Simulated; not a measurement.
**PtI4: a trial structure relaxed**

Where does PtI4 go from the start given, structure listed in a database for this formula (Pbca, No. 61)?

Computed with an electronic-structure code (DFT PBE, scalar-relativistic, plane waves, PAW, unless a step's input says otherwise).

## 1. The structure to begin with

It takes space group Pbca (No. 61, orthorhombic). The conventional cell has a = 6.934 Å, b = 13.395 Å, c = 15.914 Å, α = 90.00°, β = 90.00°, γ = 90.00°. Pt (site symmetry 1) is surrounded by 6 I at 2.66 to 2.82 Å. I (site symmetry 1) has 2 Pt at 2.66 to 2.82 Å as nearest neighbours. I (site symmetry 1) has 1 Pt at 2.67 Å as nearest neighbours. Around I (site symmetry 1) lie 2 Pt at 2.68 to 2.70 Å. I (site symmetry 1) is surrounded by 1 Pt at 2.69 Å.

Structure file:

```xyz
40
Lattice="6.9337 0.0000 0.0000 0.0000 13.3952 0.0000 0.0000 0.0000 15.9144" Properties=species:S:1:pos:R:3 pbc="T T T"
Pt    4.1236    9.0134   10.9665
Pt    0.6567   11.0793    4.9479
Pt    6.2770    2.3159   10.9665
Pt    2.8102    4.3817    4.9479
Pt    2.8102    2.3159   12.9051
Pt    4.1236   11.0793    3.0093
Pt    6.2770    4.3817    3.0093
Pt    0.6567    9.0134   12.9051
I     1.5344    5.8952    2.9412
I     5.1996    5.9734    1.1574
I     4.0596    3.8121   11.0316
I     5.2010    7.4217    9.1146
I     1.9325   12.5927    2.9412
I     0.3871    2.8049    1.0953
I     3.0798   10.5903    9.0525
I     1.7341    7.4217   14.7570
I     0.3871    3.8927    9.0525
I     6.3410    9.5830    3.0744
I     3.8539    3.8927   14.8191
I     3.0798    9.5024    1.0953
I     1.7327    5.9734    6.7998
I     2.8742    9.5830    4.8828
I     1.7327    0.7241   14.7570
I     6.3410   10.5097   11.0316
I     4.0596    2.8854    3.0744
I     3.8539    2.8049    6.8619
I     0.5927    2.8854    4.8828
I     1.5344    0.8024   10.8984
I     5.0012    5.8952    5.0160
I     5.1996    0.7241    9.1146
I     5.3994    7.5000   12.9732
I     6.5467   10.5903   14.8191
I     1.9325    7.5000   10.8984
I     1.7341   12.6710    6.7998
I     2.8742   10.5097   12.8400
I     5.0012    0.8024   12.9732
I     6.5467    9.5024    6.8619
I     0.5927    3.8121   12.8400
I     5.2010   12.6710    1.1574
I     5.3994   12.5927    5.0160
```

## 2. A first look at the start

input.yaml reads:

```yaml
crystal:
  lattice:
    - [6.93374975, 0.0, 0.0]
    - [0.0, 13.39515033, 0.0]
    - [0.0, 0.0, 15.91439766]
  atoms:
    - { symbol: Pt, position: [0.59471344, 0.67288741, 0.68909079] }
    - { symbol: Pt, position: [0.09471344, 0.82711259, 0.31090921] }
    - { symbol: Pt, position: [0.90528656, 0.17288741, 0.68909079] }
    - { symbol: Pt, position: [0.40528656, 0.32711259, 0.31090921] }
    - { symbol: Pt, position: [0.40528656, 0.17288741, 0.81090921] }
    - { symbol: Pt, position: [0.59471344, 0.82711259, 0.18909079] }
    - { symbol: Pt, position: [0.90528656, 0.32711259, 0.18909079] }
    - { symbol: Pt, position: [0.09471344, 0.67288741, 0.81090921] }
    - { symbol: I, position: [0.22128843, 0.44009607, 0.18481554] }
    - { symbol: I, position: [0.74990032, 0.4459411, 0.07272943] }
    - { symbol: I, position: [0.58548356, 0.28459095, 0.69318345] }
    - { symbol: I, position: [0.75009968, 0.5540589, 0.57272943] }
    - { symbol: I, position: [0.27871157, 0.94009607, 0.18481554] }
    - { symbol: I, position: [0.05582413, 0.20939305, 0.06882496] }
    - { symbol: I, position: [0.44417587, 0.79060695, 0.56882496] }
    - { symbol: I, position: [0.25009968, 0.5540589, 0.92727057] }
    - { symbol: I, position: [0.05582413, 0.29060695, 0.56882496] }
    - { symbol: I, position: [0.91451644, 0.71540905, 0.19318345] }
    - { symbol: I, position: [0.55582413, 0.29060695, 0.93117504] }
    - { symbol: I, position: [0.44417587, 0.70939305, 0.06882496] }
    - { symbol: I, position: [0.24990032, 0.4459411, 0.42727057] }
    - { symbol: I, position: [0.41451644, 0.71540905, 0.30681655] }
    - { symbol: I, position: [0.24990032, 0.0540589, 0.92727057] }
    - { symbol: I, position: [0.91451644, 0.78459095, 0.69318345] }
    - { symbol: I, position: [0.58548356, 0.21540905, 0.19318345] }
    - { symbol: I, position: [0.55582413, 0.20939305, 0.43117504] }
    - { symbol: I, position: [0.08548356, 0.21540905, 0.30681655] }
    - { symbol: I, position: [0.22128843, 0.05990393, 0.68481554] }
    - { symbol: I, position: [0.72128843, 0.44009607, 0.31518446] }
    - { symbol: I, position: [0.74990032, 0.0540589, 0.57272943] }
    - { symbol: I, position: [0.77871157, 0.55990393, 0.81518446] }
    - { symbol: I, position: [0.94417587, 0.79060695, 0.93117504] }
    - { symbol: I, position: [0.27871157, 0.55990393, 0.68481554] }
    - { symbol: I, position: [0.25009968, 0.9459411, 0.42727057] }
    - { symbol: I, position: [0.41451644, 0.78459095, 0.80681655] }
    - { symbol: I, position: [0.72128843, 0.05990393, 0.81518446] }
    - { symbol: I, position: [0.94417587, 0.70939305, 0.43117504] }
    - { symbol: I, position: [0.08548356, 0.28459095, 0.80681655] }
    - { symbol: I, position: [0.75009968, 0.9459411, 0.07272943] }
    - { symbol: I, position: [0.77871157, 0.94009607, 0.31518446] }
basis:
  ecutwfc: 420
kpoints:
  mp_grid: { grid: [4, 2, 1] }
hamiltonian:
  xc: pbe
scf:
  occupations: { method: gaussian, width: 0.1 }
  lower_state_search: "off"
output:
  forces: true
  stress: true
  eigenvalues: true
```

On the command line:

```bash
> dft run input.yaml --threads 4 --pin off --max-ram 10240MiB --backend cpu --events-out ev --progress --plain --runs-dir out
```

Standard output, shortened:

```text
Warning: RAYON_NUM_THREADS=4 ignored (pool sized by the plan → 4); use --threads N
[...]
Pseudopotentials: kind: paw
Pseudopotential: Pt, paw, valence charge 18, recommended cutoff 420 eV (normal), Pt.paw
Pseudopotential: I, paw, valence charge 17, recommended cutoff 420 eV (normal), I.paw
Functional definition: PBE
[...]
Crystal: 40 atoms, lattice volume = 1478.107 Å³
Basis set: ecut = 420 eV, 28903 PW (Γ), exchange–correlation on 96×180×216 points (8 copies of the dense FFT grid, shifted against one another)
Bands: 413, of which v1, the nominal top of the filled ones, is band 344 counted from 1 (343 counted from 0)
Symmetry: 8 space group operations
Space group: Pbca (ITA 61), of the structure as read, at distance tolerance 1.1e-4 Å
[...]
Entropy (-TS):   -0.000000 eV (-0.000 meV/atom)
Fermi energy:    6.930823 eV
[...]
--- Forces (eV/Å), atoms counted from 1 ---
  atom   1  Pt     0.03412539    -0.00800479     0.08293784
  atom   2  Pt     0.03412539     0.00800479    -0.08293784
  atom   3  Pt    -0.03412539    -0.00800479     0.08293784
  atom   4  Pt    -0.03412539     0.00800479    -0.08293784
  atom   5  Pt    -0.03412539    -0.00800479    -0.08293784
  atom   6  Pt     0.03412539     0.00800479     0.08293784
  atom   7  Pt    -0.03412539     0.00800479     0.08293784
  atom   8  Pt     0.03412539    -0.00800479    -0.08293784
[...]
--- Stress (GPa, compression-positive) ---
        1.049197      -0.000000      -0.000000
       -0.000000       0.888284       0.000000
       -0.000000       0.000000       0.968239
  P = ⅓ Tr σ = 0.9686 GPa (9.686 kbar)
--- Band table (eV; the first three rows and the last of 6) ---
[...]
```

Wall time 28 s (4 threads of AMD EPYC 9R45 (Zen 5), shared host); peak memory 7.9 GiB.

From the probe: pressure 1.0 GPa, largest force 0.21 eV/Å, gap on this mesh 0.77 eV. The gap decides the next run's mesh: 4×2×2 points and a smearing of 0.02 eV.

(Part 1 of 3 ends here.)
